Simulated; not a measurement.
# ZrC: stress in a strained cell

ZrC is deformed so: z strained by -4 % at fixed volume. What stress and forces result, by LAPW, PAW and all-electron datasets made for the crystal?

Program: an electronic-structure code. Level of theory: DFT PBE, scalar-relativistic. These are calculated values, not measurements.

## 1. Starting point

The structure is cubic, space group Fm-3m (No. 225). Conventional cell: a = 4.700 Å, b = 4.700 Å, c = 4.700 Å, α = 90.00°, β = 90.00°, γ = 90.00°. Around Zr (site symmetry m-3m) lie 6 C at 2.35 Å. Around C (site symmetry m-3m) lie 6 Zr at 2.35 Å.

Structure file:

```cif
data_structure
_symmetry_space_group_name_H-M 'P 1'
_symmetry_Int_Tables_number 1
_cell_length_a 3.3237
_cell_length_b 3.3237
_cell_length_c 3.3237
_cell_angle_alpha 60.000
_cell_angle_beta 60.000
_cell_angle_gamma 60.000
_cell_volume 25.96
loop_
_atom_site_label
_atom_site_type_symbol
_atom_site_fract_x
_atom_site_fract_y
_atom_site_fract_z
_atom_site_occupancy
Zr1 Zr 0.50000 0.50000 0.50000 1
C1 C 0.00000 0.00000 0.00000 1
```

Atoms are numbered in the order of the input: Zr1, C2.

## 2. After the deformation

Space group Fm-3m before, I4/mmm after.

## 3. LAPW, all electrons

input.yaml reads:

```yaml
crystal:
  lattice:
    - [0.0, 2.3986730369, 2.2562016]
    - [2.3986730369, 0.0, 2.2562016]
    - [2.3986730369, 2.3986730369, 0.0]
  atoms:
    - { symbol: Zr, position: [0.5, 0.5, 0.5] }
    - { symbol: C, position: [0.0, 0.0, 0.0] }
kpoints:
  mp_grid: { grid: [15, 15, 15] }
scf:
  occupations: { method: fermi_dirac, width: 0.05 }
hamiltonian:
  xc: pbe
  pseudopotentials: { kind: all_electron, lapw: { basis_error: 0.00025 } }
output:
  forces: true
  stress: true
  eigenvalues: true
```

The log of the run, shortened:

```text
LAPW: plane waves up to 9.178 Å⁻¹, error target 2.5e-4 eV per atom; small_component_spin mean_spin; C in spheres of 1.013 Å, 6 of its electrons in bands, Dirac shells []; Zr in spheres of 1.243 Å, 30 of its electrons in bands, Dirac shells []
[...]
Pseudopotentials: kind: all_electron
Pseudopotential: Zr, LAPW, valence charge 30, Koelling and Harmon's equation, gaussian nucleus
Pseudopotential: C, LAPW, valence charge 6, Koelling and Harmon's equation, gaussian nucleus
Functional definition: PBE
[...]
Crystal: 2 atoms, lattice volume = 25.963 Å³
Basis set: ecut = 320.9459054020016 eV, 331 PW (Γ), exchange–correlation at level 2
Bands: 22, of which v1, the nominal top of the filled ones, is band 18 counted from 1 (17 counted from 0)
Symmetry: 16 space group operations
Space group: I4/mmm (ITA 139), of the structure as read, at distance tolerance 3.0e-5 Å
k-points: 288 of 3375
[...]
SCF iter   1: F=—  HF=-98967.516867 eV  |F-HF|=—  |Δ(HF+E_count)|=         —  Δρ=1.25e-1  dr2=6.00e0  ethr=1.67e-2  ⟨swp⟩=2.0  Hψ=41453  notcnv=0
[...]
the basis was enlarged: its passes take 301.1 KiB over the memory plan, 1 of 1 planned eigensolver slots
[...]
SCF iter  10: F=-98965.616200 eV  HF=-98965.616200 eV  |F-HF|=4.66e-10  |Δ(HF+E_count)|=   2.29e-8  Δρ=2.98e-6  dr2=2.34e-9  ethr=3.02e-10  ⟨swp⟩=2.1  Hψ=19512  notcnv=0
[...]
SCF converged after 10 iterations
Free energy (F): -98965.616200 eV
[...]
E sigma→0 (E₀):  -98965.614986 eV
Entropy (-TS):   -0.002429 eV (-1.215 meV/atom)
Fermi energy:    16.547819 eV
[...]
--- Forces (eV/Å), atoms counted from 1 ---
  atom   1  Zr     0.00000000     0.00000000    -0.00000000
  atom   2  C     -0.00000000     0.00000000    -0.00000000
[...]
--- Stress (GPa, compression-positive) ---
       -5.291217       0.000000       0.000000
        0.000000      -5.291217       0.000000
        0.000000       0.000000      19.130264
  P = ⅓ Tr σ = 2.8493 GPa (28.493 kbar)
--- Band table (eV; the first three rows and the last of 288) ---
  k-point 0: bands = ["-381.3842", "-294.2745", "-294.2745", "-294.2473", "-248.0662", "-151.4445", "-151.4323", "-151.4244", "-151.4244", "-151.4055", "-31.5654", "-9.2928", "-9.2928", "-9.2672", "5.2060", "17.3422", "17.3422", "17.4342", "17.4342", "17.6881", "18.0288", "18.9846"]
[...]
```

Wall time 46 s (1 thread, shared host).

Result: pressure 2.85 GPa; no gap.

## 4. PAW on the default files

Edit input.yaml of step 3 so:

```diff
@@ -14,3 +14,3 @@
   xc: pbe
-  pseudopotentials: { kind: all_electron, lapw: { basis_error: 0.00025 } }
+  pseudopotentials: { kind: paw }
 output:
@@ -19 +19,2 @@
   eigenvalues: true
+  efg: { contact_densities: true }
```

The log of the run, shortened:

```text
Zr: output.efg is read without spin–orbit coupling, which moves field gradients at and beside such atoms by some per cent and up to a factor of two; PAW files take it under magnetization.noncollinear and magnetization.spin_orbit
[...]
Pseudopotentials: kind: paw
Pseudopotential: Zr, paw, valence charge 12, recommended cutoff 420 eV (normal)
Pseudopotential: C, paw, valence charge 4, recommended cutoff 420 eV (normal)
[... 1 set-up line as earlier in the session ...]
[...]
Crystal: 2 atoms, lattice volume = 25.963 Å³
Basis set: ecut = 420 eV, 519 PW (Γ), exchange–correlation on 48×48×48 points (8 copies of the dense FFT grid, shifted against one another)
Bands: 12, of which v1, the nominal top of the filled ones, is band 8 counted from 1 (7 counted from 0)
[... 2 set-up lines as earlier in the session ...]
k-points: 288 of 3375
[...]
Fermi energy:    14.895683 eV
[...]
--- Forces (eV/Å), atoms counted from 1 ---
  atom   1  Zr     0.00000000     0.00000000    -0.00000000
  atom   2  C     -0.00000000     0.00000000     0.00000000
[...]
--- Stress (GPa, compression-positive) ---
       -5.351942       0.000000       0.000000
        0.000000      -5.351942       0.000000
        0.000000       0.000000      19.079516
  P = ⅓ Tr σ = 2.7919 GPa (27.919 kbar)
--- PAW observables at the nuclei: V_zz in 10²¹ V/m², potentials from the cell's mean, atoms counted from 1 ---
  atom   1  Zr V_zz =    -9.160309   η = 0.0000   by run symmetry: allowed
            electrostatic potential = -5929.939311 V   contact ρ = 490519.939111 e/Å³
  atom   2  C  V_zz =    -0.641618   η = 0.0000   by run symmetry: allowed
            electrostatic potential = -423.640174 V   contact ρ = 869.827447 e/Å³
--- Band table (eV; the first three rows and the last of 288) ---
  k-point 0: bands = ["-33.2182", "-10.9449", "-10.9449", "-10.9191", "3.5531", "15.6901", "15.6901", "15.7825", "15.7825", "16.0353", "16.3769", "17.3331"]
[...]
```

Wall time 4.9 s (1 thread, shared host).

This run gives: pressure 2.79 GPa; no gap; Vzz Zr1 -9.16 (η = 0.00), C2 -0.64 (η = 0.00) (10²¹ V/m²).

## 5. All-electron PAW on datasets made for the crystal

Edit input.yaml of step 4 so:

```diff
@@ -14,3 +14,3 @@
   xc: pbe
-  pseudopotentials: { kind: paw }
+  pseudopotentials: { kind: all_electron, datasets: crystal }
 output:
```

The log of the run, shortened:

```text
[...]
Zr: output.efg is read without spin–orbit coupling, which moves field gradients at and beside such atoms by some per cent and up to a factor of two; PAW files take it under magnetization.noncollinear and magnetization.spin_orbit
[...]
[... 1 set-up line as earlier in the session ...]
Pseudopotential: Zr, paw, valence charge 12, recommended cutoff 300 eV (normal), Koelling and Harmon's equation, gaussian nucleus
Pseudopotential: C, paw, valence charge 4, recommended cutoff 300 eV (normal), Koelling and Harmon's equation, gaussian nucleus
[... 1 set-up line as earlier in the session ...]
[...]
Crystal: 2 atoms, lattice volume = 25.963 Å³
Basis set: ecut = 300 eV, 315 PW (Γ), exchange–correlation on 40×40×40 points (8 copies of the dense FFT grid, shifted against one another)
Bands: 12, of which v1, the nominal top of the filled ones, is band 8 counted from 1 (7 counted from 0)
[... 1 set-up line as earlier in the session ...]
[...]
--- Forces (eV/Å), atoms counted from 1 ---
  atom   1  Zr     0.00000000     0.00000000    -0.00000000
  atom   2  C      0.00000000     0.00000000     0.00000000
[...]
--- Stress (GPa, compression-positive) ---
       -5.290220       0.000000       0.000000
        0.000000      -5.290220       0.000000
        0.000000       0.000000      19.134622
  P = ⅓ Tr σ = 2.8514 GPa (28.514 kbar)
--- PAW observables at the nuclei: V_zz in 10²¹ V/m², potentials from the cell's mean, atoms counted from 1 ---
  atom   1  Zr V_zz =    -9.161532   η = 0.0000   by run symmetry: allowed
            electrostatic potential = -5929.892764 V   contact ρ = 490586.774113 e/Å³
  atom   2  C  V_zz =    -0.641618   η = 0.0000   by run symmetry: allowed
            electrostatic potential = -423.674212 V   contact ρ = 869.975295 e/Å³
--- Band table (eV; the first three rows and the last of 288) ---
  k-point 0: bands = ["-31.5653", "-9.2927", "-9.2927", "-9.2671", "5.2060", "17.3421", "17.3421", "17.4342", "17.4342", "17.6880"]
[...]
```

Wall time 16 s (1 thread, shared host).

In short: pressure 2.85 GPa; no gap; Vzz Zr1 -9.16 (η = 0.00), C2 -0.64 (η = 0.00) (10²¹ V/m²).

## 6. Stress and forces compared

Stress (GPa, compression positive):

```csv
method,xx,yy,zz,yz,xz,xy
LAPW,-5.29,-5.29,19.13,0.00,0.00,0.00
PAW,-5.35,-5.35,19.08,0.00,0.00,0.00
crystal datasets,-5.29,-5.29,19.13,0.00,0.00,0.00
```

| method | pressure (GPa) | Vzz Zr1 (10²¹ V/m²) | Vzz C2 (10²¹ V/m²) | SCF cycles, all passes | time |
| --- | --- | --- | --- | --- | --- |
| LAPW | 2.85 | – | – | 10 | 46 s |
| PAW | 2.79 | -9.16 | -0.64 | 6 | 4.9 s |
| crystal datasets | 2.85 | -9.16 | -0.64 | 8 | 16 s |

## 7. Results

| quantity | value |
| --- | --- |
| pressure | LAPW 2.85, PAW 2.79, crystal datasets 2.85 GPa |
| largest shear or deviatoric stress (LAPW) | 16.28 GPa |

What this shows: The largest part of the stress beyond the pressure is 16.28 GPa in size, in the zz component; the atoms are carried along and not relaxed. No run of the undeformed cell stands beside it, so the pressure holds what the given cell had before the change. PAW: stress within 0.06 GPa of LAPW. Crystal datasets: stress within 0.01 GPa of LAPW.
